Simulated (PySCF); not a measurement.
# CH4Be (BeMeH) at M06-2X/def2-TZVP

What is the vertical ionisation energy of CH4Be (BeMeH) at M06-2X/def2-TZVP? 

The calculation is run with PySCF 2.14.0.

2 further runs of the same task are left out: 2 set aside as unsound or not needed.

## 1. The molecule

The species is CH4Be (6 atoms), meant as a singlet with charge 0. SMILES: `[H][Be][CH3]`. The shape comes from GFN2-xTB, which is rough for such elements, and wasn't checked as a minimum.

Bond lengths: Be1–C2 1.726 Å, C2–H3 1.092 Å, C2–H4 1.092 Å, C2–H5 1.092 Å, Be1–H6 1.281 Å. Angles: Be1–C2–H3 114.5°, Be1–C2–H4 114.2°, Be1–C2–H5 114.2°, C2–Be1–H6 179.6°, H3–C2–H4 104.2°, H3–C2–H5 104.3°, H4–C2–H5 104.2°.

## 2. A single-point energy at M06-2X/def2-TZVP

input.py reads:

```python
from pyscf import gto, dft

molecule = gto.M(
    atom='''
Be      -0.008130       0.005930      -1.161750
C        0.001650       0.000210       0.563950
H       -0.430450       0.891450       1.022720
H        0.998090      -0.072360       1.005040
H       -0.550560      -0.828180       1.012550
H       -0.010600       0.002940      -2.442520
''',
    charge=0,
    verbose=4,
    max_memory=1860,
    spin=0,
    basis='def2-tzvp',
)

mf = dft.RKS(molecule)
mf.xc = 'm06-2x'
mf.grids.level = 4
mf.conv_tol = 1e-10
mf.kernel()
if not mf.converged:
    mf = mf.newton().run(mf.mo_coeff, mf.mo_occ)

e_final = mf.e_tot
print(f'total energy: {e_final:.8f} hartree')
```

The run is started by

```
$ OMP_NUM_THREADS=1 python input.py
```

The log of the run:

```text
PySCF version 2.14.0

[INPUT] num. atoms = 6
[INPUT] num. electrons = 14
[INPUT] charge = 0
[INPUT] spin (= nelec alpha-beta = 2S) = 0
[INPUT] symmetry False subgroup None
[INPUT] Mole.unit = angstrom
[INPUT] Symbol           X                Y                Z      unit          X                Y                Z       unit  Magmom
[INPUT]  1 Be    -0.008130000000   0.005930000000  -1.161750000000 AA   -0.015363473393   0.011206075919  -2.195389325213 Bohr   0.0
[INPUT]  2 C      0.001650000000   0.000210000000   0.563950000000 AA    0.003118048106   0.000396842486   1.065711047948 Bohr   0.0
[INPUT]  3 H     -0.430450000000   0.891450000000   1.022720000000 AA   -0.813432610319   1.684596353744   1.932660702115 Bohr   0.0
[INPUT]  4 H      0.998090000000  -0.072360000000   1.005040000000 AA    1.886116747667  -0.136740582374   1.899250344233 Bohr   0.0
[INPUT]  5 H     -0.550560000000  -0.828180000000   1.012550000000 AA   -1.040407615141  -1.565033381842   1.913442187428 Bohr   0.0
[INPUT]  6 H     -0.010600000000   0.002940000000  -2.442520000000 AA   -0.020031096920   0.005555794806  -4.615693853773 Bohr   0.0

nuclear repulsion = 22.8089450789396
number of shells = 36
number of NR pGTOs = 106
number of NR cGTOs = 74
basis = def2-tzvp
ecp = {}

******** <class 'pyscf.dft.rks.RKS'> ********
method = RKS
initial guess = minao
damping factor = 0
level_shift factor = 0
DIIS = <class 'pyscf.scf.diis.CDIIS'>
diis_start_cycle = 1
diis_space = 8
diis_damp = 0
SCF conv_tol = 1e-10
SCF conv_tol_grad = None
SCF max_cycles = 50
direct_scf = True
direct_scf_tol = 1e-13
XC library pyscf.dft.libxc version 7.0.0
    S. Lehtola, C. Steigemann, M. J.T. Oliveira, and M. A.L. Marques.,  SoftwareX 7, 1–5 (2018)
XC functionals = m06-2x
    Y. Zhao and D. G. Truhlar.,  Theor. Chem. Acc. 120, 215 (2008)
    Y. Zhao and D. G. Truhlar.,  Theor. Chem. Acc. 120, 215 (2008)
radial grids:
    Treutler-Ahlrichs [JCP 102, 346 (1995); DOI:10.1063/1.469408] (M4) radial grids

becke partition: Becke, JCP 88, 2547 (1988); DOI:10.1063/1.454033
pruning grids: <function nwchem_prune>
grids dens level: 4
symmetrized grids: False
atomic radii adjust function: <function treutler_atomic_radii_adjust>
small_rho_cutoff = 0
Set gradient conv threshold to 1e-05
Initial guess from minao.
tot grids = 119320
init E= -55.1437259546479
  HOMO = -0.351373112927369  LUMO = -0.0190258729875274  gap/eV = 9.04363
cycle= 1 E= -55.2026152619095  delta_E= -0.0589  |g|= 0.284  |ddm|= 1.68
  HOMO = -0.305644066701818  LUMO = 0.0238416882066221  gap/eV = 8.96576
cycle= 2 E= -55.2092334324848  delta_E= -0.00662  |g|= 0.248  |ddm|= 0.405
  HOMO = -0.355694232780275  LUMO = 0.0162796226700162  gap/eV = 10.12192
cycle= 3 E= -55.224886520124  delta_E= -0.0157  |g|= 0.0174  |ddm|= 0.164
  HOMO = -0.355270064438427  LUMO = 0.0149521484656014  gap/eV = 10.07426
cycle= 4 E= -55.2249814541203  delta_E= -9.49e-05  |g|= 0.00189  |ddm|= 0.0309
  HOMO = -0.354886142901739  LUMO = 0.0153422139665289  gap/eV = 10.07443
cycle= 5 E= -55.2249826711196  delta_E= -1.22e-06  |g|= 0.000466  |ddm|= 0.00369
  HOMO = -0.354951469944281  LUMO = 0.0152681771536445  gap/eV = 10.07419
cycle= 6 E= -55.2249827471709  delta_E= -7.61e-08  |g|= 3.93e-05  |ddm|= 0.000919
  HOMO = -0.354957025124284  LUMO = 0.0152697552323205  gap/eV = 10.07438
cycle= 7 E= -55.2249827484518  delta_E= -1.28e-09  |g|= 5.84e-06  |ddm|= 0.000206
  HOMO = -0.354956501380114  LUMO = 0.0152706522334922  gap/eV = 10.07439
cycle= 8 E= -55.2249827484798  delta_E= -2.8e-11  |g|= 6.66e-07  |ddm|= 2.85e-05
  HOMO = -0.354956519911006  LUMO = 0.0152705449031032  gap/eV = 10.07439
Extra cycle  E= -55.2249827484802  delta_E= -3.55e-13  |g|= 2.98e-07  |ddm|= 2.15e-06
converged SCF energy = -55.2249827484802
total energy: -55.22498275 hartree
```

It took 16 s on 1 thread of Arm Neoverse V1, shared host; peak memory 0.41 GiB.

## 3. The doublet cation at the same level

calc.py reads:

```python
from pyscf import gto, dft

mol = gto.M(
    atom='''
Be  -0.008130   0.005930  -1.161750
C    0.001650   0.000210   0.563950
H   -0.430450   0.891450   1.022720
H    0.998090  -0.072360   1.005040
H   -0.550560  -0.828180   1.012550
H   -0.010600   0.002940  -2.442520
''',
    spin=1,
    max_memory=1860,
    basis='def2-tzvp',
    verbose=3,
    charge=1,
)

ks = dft.UKS(mol, xc='m06-2x')
ks.grids.level = 4
ks.conv_tol = 1e-10
ks.kernel()
if not ks.converged:
    ks = ks.newton().run(ks.mo_coeff, ks.mo_occ)

e_tot = ks.e_tot
print('Final energy', e_tot)
```

The run is started by

```
$ OMP_NUM_THREADS=1 python calc.py
```

The log of the run:

```text
WARN: HOMO -0.351373112927352 >= LUMO -0.351373112927353

converged SCF energy = -54.81228023168  <S^2> = 0.76489674  2S+1 = 2.0148417
Final energy -54.812280231680035
```

It took 36 s on 1 thread of Arm Neoverse V1, shared host; peak memory 0.4 GiB.

## 4. Summary of results

At M06-2X/def2-TZVP:

| quantity | value |
| --- | --- |
| singlet CH4Be: total energy | -55.22498 Eh |
| singlet CH4Be: dipole moment | 0.37 D |
| singlet CH4Be: HOMO energy | -9.66 eV |
| singlet CH4Be: LUMO energy | 0.42 eV |
| singlet CH4Be: HOMO–LUMO gap | 10.07 eV |
| doublet cation: total energy | -54.81228 Eh |
| doublet cation: HOMO energy (highest over α and β) | -17.40 eV |
| doublet cation: LUMO energy (lowest over α and β) | -12.89 eV |
| doublet cation: ⟨S²⟩ | 0.765 |
| vertical ionisation energy (to the doublet cation) | 11.230 eV |

In words: Removing an electron at fixed nuclei costs 11.23 eV (259 kcal/mol). −ε(HOMO) before ionisation, 9.66 eV, is 1.57 eV below this ionisation energy.
